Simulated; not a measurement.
# MnI2: further runs on the relaxed cell, part 2 of 3

The task, for MnI2: see how the gap depends on the functional.

DFT PBE+D3(BJ), scalar-relativistic, plane waves, PAW. The steps go on from the part before. Steps at another level of theory say so in their titles or inputs.

### 4 Levels beside the edges (r2SCAN)

The COD entry's cell or inner coordinates are ideal or old and differ from later refinements, so a difference from it is no clean test against experiment.

File input.yaml:

```yaml
crystal:
  lattice:
    - [4.0739893985, 0.0, 0.0]
    - [-2.0369946992, 3.5281783138, 0.0]
    - [0.0, 0.0, 6.728726259]
  atoms:
    - { symbol: Mn, position: [0.0, 0.0, 0.0], spin: 4.0 }
    - { symbol: I, position: [0.3333333333, 0.6666666667, 0.2463964513] }
    - { symbol: I, position: [0.6666666667, 0.3333333333, 0.7536035487] }
basis:
  ecutwfc: 500
kpoints:
  mp_grid: { grid: [9, 9, 4] }
hamiltonian:
  xc: r2scan
scf:
  occupations: { method: gaussian, width: 0.02 }
output:
  forces: false
  stress: false
  eigenvalues: true
  populations: true
  eigenstates:
    kpoints:
      - [0.0, 0.0, 0.5]
      - [0.012967911, -0.006483956, 0.5]
      - [-0.012967911, 0.006483956, 0.5]
      - [0.0, 0.01123054, 0.5]
      - [0.0, -0.01123054, 0.5]
      - [0.0, 0.0, 0.521418201]
      - [0.0, 0.0, 0.478581799]
      - [0.009169698, 0.003356342, 0.5]
      - [-0.009169698, -0.003356342, 0.5]
      - [0.009169698, -0.004584849, 0.515144955]
      - [-0.009169698, 0.004584849, 0.484855045]
      - [0.0, 0.007941191, 0.515144955]
      - [0.0, -0.007941191, 0.484855045]
      - [0.007487027, 0.002740442, 0.512365804]
      - [-0.007487027, -0.002740442, 0.487634196]
      - [0.0, 0.5, 0.0]
      - [0.012967911, 0.493516044, 0.0]
      - [-0.012967911, 0.506483956, 0.0]
      - [0.0, 0.51123054, 0.0]
      - [0.0, 0.48876946, 0.0]
      - [0.0, 0.5, 0.021418201]
      - [0.0, 0.5, -0.021418201]
      - [0.009169698, 0.503356342, 0.0]
      - [-0.009169698, 0.496643658, 0.0]
      - [0.009169698, 0.495415151, 0.015144955]
      - [-0.009169698, 0.504584849, -0.015144955]
      - [0.0, 0.507941191, 0.015144955]
      - [0.0, 0.492058809, -0.015144955]
      - [0.007487027, 0.502740442, 0.012365804]
      - [-0.007487027, 0.497259558, -0.012365804]
    e_range: [-3.38212, 3.38212]
magnetization:
  spin_polarized: true
checkpoint:
  read: start.run
  write: ck
  compress: false
  write_wavefunctions: false
  write_every: 100000
```

Command:

```
dft run input.yaml --threads 1 --pin off --max-ram 2560MiB --backend cpu --events-out ev --progress --plain --runs-dir out
```

The program printed:

```text
Warning: RAYON_NUM_THREADS=1 ignored (pool sized by the plan → 1); use --threads N
Engine: dft, aarch64-unknown-linux-gnu
Pseudopotentials: kind: paw
Pseudopotential: Mn, paw, valence charge 15, recommended cutoff 500 eV (meta_gga), Mn.paw
Pseudopotential: I, paw, valence charge 17, recommended cutoff 500 eV (meta_gga), I.paw
Functional definition: r2SCAN
  parameter k0 = 0.174
  parameter k1 = 0.065
  parameter a1 = 4.9479
  exchange = r2scan_x(k0 = k0, k1 = k1, a1 = a1)
  correlation = r2scan_c
Crystal: 3 atoms, lattice volume = 96.717 Å³
Basis set: ecut = 500 eV, 2467 PW (Γ), exchange–correlation on 120×120×200 points (64 copies of the dense FFT grid, shifted against one another)
Bands: 32, of which v1, the nominal top of the filled ones, is band 25 counted from 1 (24 counted from 0)
Symmetry: 12 space group operations
Space group: P-3m1 (ITA 164), of the structure as read, at distance tolerance 4.6e-5 Å
Magnetic group: BNS 164.85 (UNI 1315), of the structure as read, at distance tolerance 4.6e-5 Å
k-points: 43 of 324
Non-local potential: Mn, projectors of the file, l = 0: 3, l = 1: 2, l = 2: 3, l = 3: 1
Non-local potential: I, projectors of the file, l = 0: 2, l = 1: 2, l = 2: 2, l = 3: 2
PAW form: soft (Blöchl's): semilocal exchange-correlation on the pseudo side does not see the compensation charge
PAW frozen core: Mn, regenerated for the run's functional (the file was generated under x = pbe(κ = 0.804, μ = 0.2195149727645171), c = pbe(β = 0.06672455060314922))
PAW frozen core: I, regenerated for the run's functional (the file was generated under x = pbe(κ = 0.804, μ = 0.2195149727645171), c = pbe(β = 0.06672455060314922))
PAW one-centre angular grid: Mn, 590 points (default); XC on 160 Gauss nodes
PAW one-centre angular grid: I, 590 points (default); XC on 160 Gauss nodes
Initial density: read from a saved state, or passed on in memory by an earlier SCF of this step, an earlier step, the calling program or the single point that the run made first
Stability of the state it starts from, as read at its close in the collinear treatment: not read, because the mixer in use, unlike msr1, does not test its closes by its own steps (another_mixer); its run was given moments
Starting moments: Σ|m| = 4 μB on 1 of 3 sites; this step starts from the density that it was given
Initial wavefunctions: pseudopotential atomic-orbital guess
Functional: x = r2scan, c = r2scan; τ floored in thin density (d = 2e-4 eV/Å³)
iter 1 solved again at ethr=5.91e-7 eV; its pass at ethr=3.10e-3 eV (dr2=2.89e-4 eV) is discarded
SCF iter   1: F=—  HF=-18962.488907 eV  |F-HF|=—  |Δ(HF+E_count)|=         —  Δρ=1.17e-6 (↑1.17e-6 ↓8.77e-7)  dr2=1.68e-9  dr2_τ=1.50e-11  dr2_m=3.66e-10  M=5.000 μB ∫|m|=5.005 μB  β_m=1.20  ethr=5.91e-7  ⟨swp⟩=3.1  Hψ=19844  notcnv=0
eigensolver tolerance schedule: the retry pair's looser diagonalisation over-reported the residual by 172579.00 of it (diagonalisation noise at an unbounded share of the residual, at the tolerance the schedule requests for it); recorded, not acted on — ethr = c·dr2/N_el stays at c = 1.0e-1
preconditioner: auto → Resta (q_TF=auto, 2.436 Å⁻¹)  ε∞=4.1  [insulator: Δε(μ)=1.896 eV  Ē_g=9.884 eV  σ=0.020 eV  W_gap=1.00  n_scr=22 (ndim 8)  ℏωp=17.3 eV  f_vac=0.093  D(μ)=0.00/eV (n_scr^D=0)  ε∞_Penn≈4.1]
spin=Collinear: Resta preconditioning applied to the charge; magnetization (m = ρ↑ − ρ↓) channel mixes plain (no charge-response kernel on spin).
SCF iter   2: F=—  HF=-18962.488910 eV  |F-HF|=—  |Δ(HF+E_count)|=   2.29e-6  Δρ=9.20e-7 (↑9.20e-7 ↓6.62e-7)  dr2=6.71e-10  dr2_τ=2.63e-11  dr2_m=3.80e-10  M=5.000 μB ∫|m|=5.005 μB  β_m=1.20  ethr=3.42e-12  ⟨swp⟩=7.4  Hψ=11715  notcnv=0  κ⁻¹=1.0e0(r=1)
SCF iter   3: F=-18962.488910 eV  HF=-18962.488910 eV  |F-HF|=7.97e-10  |Δ(HF+E_count)|=   1.26e-9  Δρ=3.97e-7 (↑3.97e-7 ↓3.95e-7)  dr2=4.20e-10  dr2_τ=4.62e-12  dr2_m=2.65e-11  M=5.000 μB ∫|m|=5.005 μB  ethr=1.37e-12  ⟨swp⟩=1.1  Hψ=7911  notcnv=0
SCF 1 converged in 3 iterations: F = -18962.488910 eV  dr2 = 4.20e-10
this state was not tested for a lower state beside it, because the mixer in use, unlike msr1, does not test its closes by its own steps (another_mixer; see scf.mixing.algorithm and scf.lower_state_search)
NSCF: frozen V_eff on 30 k-points
SCF converged after 3 iterations
Magnetization: 5.0000 μB (27.0000 up, 22.0000 down)
Absolute magnetization: 5.0043 μB (∫|ρ↑−ρ↓|, with the PAW one-centre terms)
Spin contamination: 0.0122 ħ² per cell (⟨S²⟩ above its minimum at these occupations)
Per-site moments (μB) at R_I (Å): [(4.539053541636164, 1.1870549745288603), (0.0891785527383955, 1.1870549745288603), (0.08917855273839552, 1.1870549745288603)]
Free energy (F): -18962.488910 eV
Harris-Foulkes:  -18962.488910 eV  (|F-HF|=7.97e-10)
Internal energy: -18962.488910 eV  (E = F + TS)
E sigma→0 (E₀):  -18962.488910 eV
Fermi energy:    7.928949 eV
--- Per-component energies (eV) ---
  E_band       = -1123.850919
  E_kinetic    = 676.274915
  E_local      = -6766.169776  (includes V_loc(G=0)·N_el)
  E_nonlocal   = 75.622140
  E_hartree    = 3241.934307
  E_xc         = -348.291408
  E_vxc        = -435.473917  (∫ρ·V_xc dr)
  E_paw        = -10997.397279  (= ΣΔE_a)
  E_vpaw       = -1184.773489  (= ΣTr[D̂ρ^β])
  E_aug_tail   = -0.000064  (compensation charges beyond the density's cutoff)
  E_vtau       = 26.800540  (kinetic-family band-sum trace: ∫τ·v_τ [+ j·A + Jᵃ·Aᵃ] dr)
  E_ewald      = -4844.324807
  E_core_change = -0.136937  (= ΣΔE_core)
  E_smearing   = -0.000000  (= −TS)
  E_closure    = -0.000000  (closes the sum)
  Σ components = -18962.488910   (vs F -18962.488910, Δ=0.00e0)
--- Band table (eV; the first three rows and the last of 86) ---
  k-point 0 ↑: bands = ["-78.0526", "-45.5453", "-45.5453", "-45.5369", "-38.4903", "-38.4903", "-38.4900", "-38.4900", "-38.4811", "-38.4811", "-38.4801", "-38.4801", "-38.4759", "-38.4754", "-6.6026", "-5.7274", "1.9191", "3.1061", "3.1061", "3.8798", "3.8798", "4.1785", "6.0817", "6.0817", "6.1324", "6.8270", "6.8270", "10.5892", "11.5714", "13.6132", "13.6132", "15.3730"]
  k-point 1 ↑: bands = ["-78.0526", "-45.5453", "-45.5453", "-45.5369", "-38.4902", "-38.4902", "-38.4901", "-38.4901", "-38.4810", "-38.4810", "-38.4802", "-38.4802", "-38.4758", "-38.4755", "-6.5195", "-5.8460", "2.2497", "3.1129", "3.1129", "3.8793", "3.8793", "4.2023", "5.4285", "6.0082", "6.0082", "6.9093", "6.9093", "11.2110", "11.6619", "13.5013", "13.5013", "15.2225"]
  k-point 2 ↑: bands = ["-78.0526", "-45.5453", "-45.5453", "-45.5369", "-38.4902", "-38.4902", "-38.4901", "-38.4901", "-38.4809", "-38.4809", "-38.4803", "-38.4803", "-38.4757", "-38.4756", "-6.3935", "-6.0067", "2.7086", "3.1198", "3.1198", "3.8789", "3.8789", "4.4183", "4.4818", "5.9454", "5.9454", "6.9810", "6.9810", "11.7402", "11.8054", "13.3993", "13.3993", "15.1540"]
  k-point 42 ↓: bands = ["-71.7777", "-39.2968", "-39.2968", "-39.2827", "-38.4667", "-38.4659", "-38.4659", "-38.4645", "-38.4581", "-38.4571", "-38.4571", "-38.4570", "-38.4515", "-38.4515", "-5.4078", "-5.4078", "3.0733", "3.1869", "3.1869", "3.8480", "5.2141", "5.2141", "9.5741", "9.7008", "9.7008", "10.3252", "10.3252", "13.0021", "13.1857", "13.1857", "14.2405", "15.9892"]
--- Löwdin populations: 3 sites ---
  site symbol       q [e]    m [muB]
     0     Mn     13.9396     4.6782
     1      I     17.4351     0.1482
     2      I     17.4351     0.1482
  spilling = 0.003883 (of n_electrons = 49.000000)
```

Wall time 35 s (1 thread of Arm Neoverse V2, shared host); peak memory 0.65 GiB.

The search puts the valence top at k = (0.000, 0.000, 0.500) and the conduction bottom at (0.000, 0.500, 0.000), 1.88 eV apart.

Effective masses from the curvature, by central differences over 0.02 1/Å, in electron masses along Cartesian directions (n/a: flat, of the wrong sign, or not an extremum):

```tsv
carrier	band	x	y	z	[110]	[101]	[011]	[111]
hole	27 up	1.20	1.20	2.48	1.20	2.03	6.13	1.07
hole	26 up	0.26	0.26	2.48	0.26	0.44	0.38	0.40
electron	23 dn	0.39	2.63	10.75	0.68	0.75	4.05	0.98
```

Spin-orbit coupling is left out. With atoms this heavy it splits and remixes the bands at the edges, so these masses, of holes above all, would change.

(Continued in part 3 of 3.)
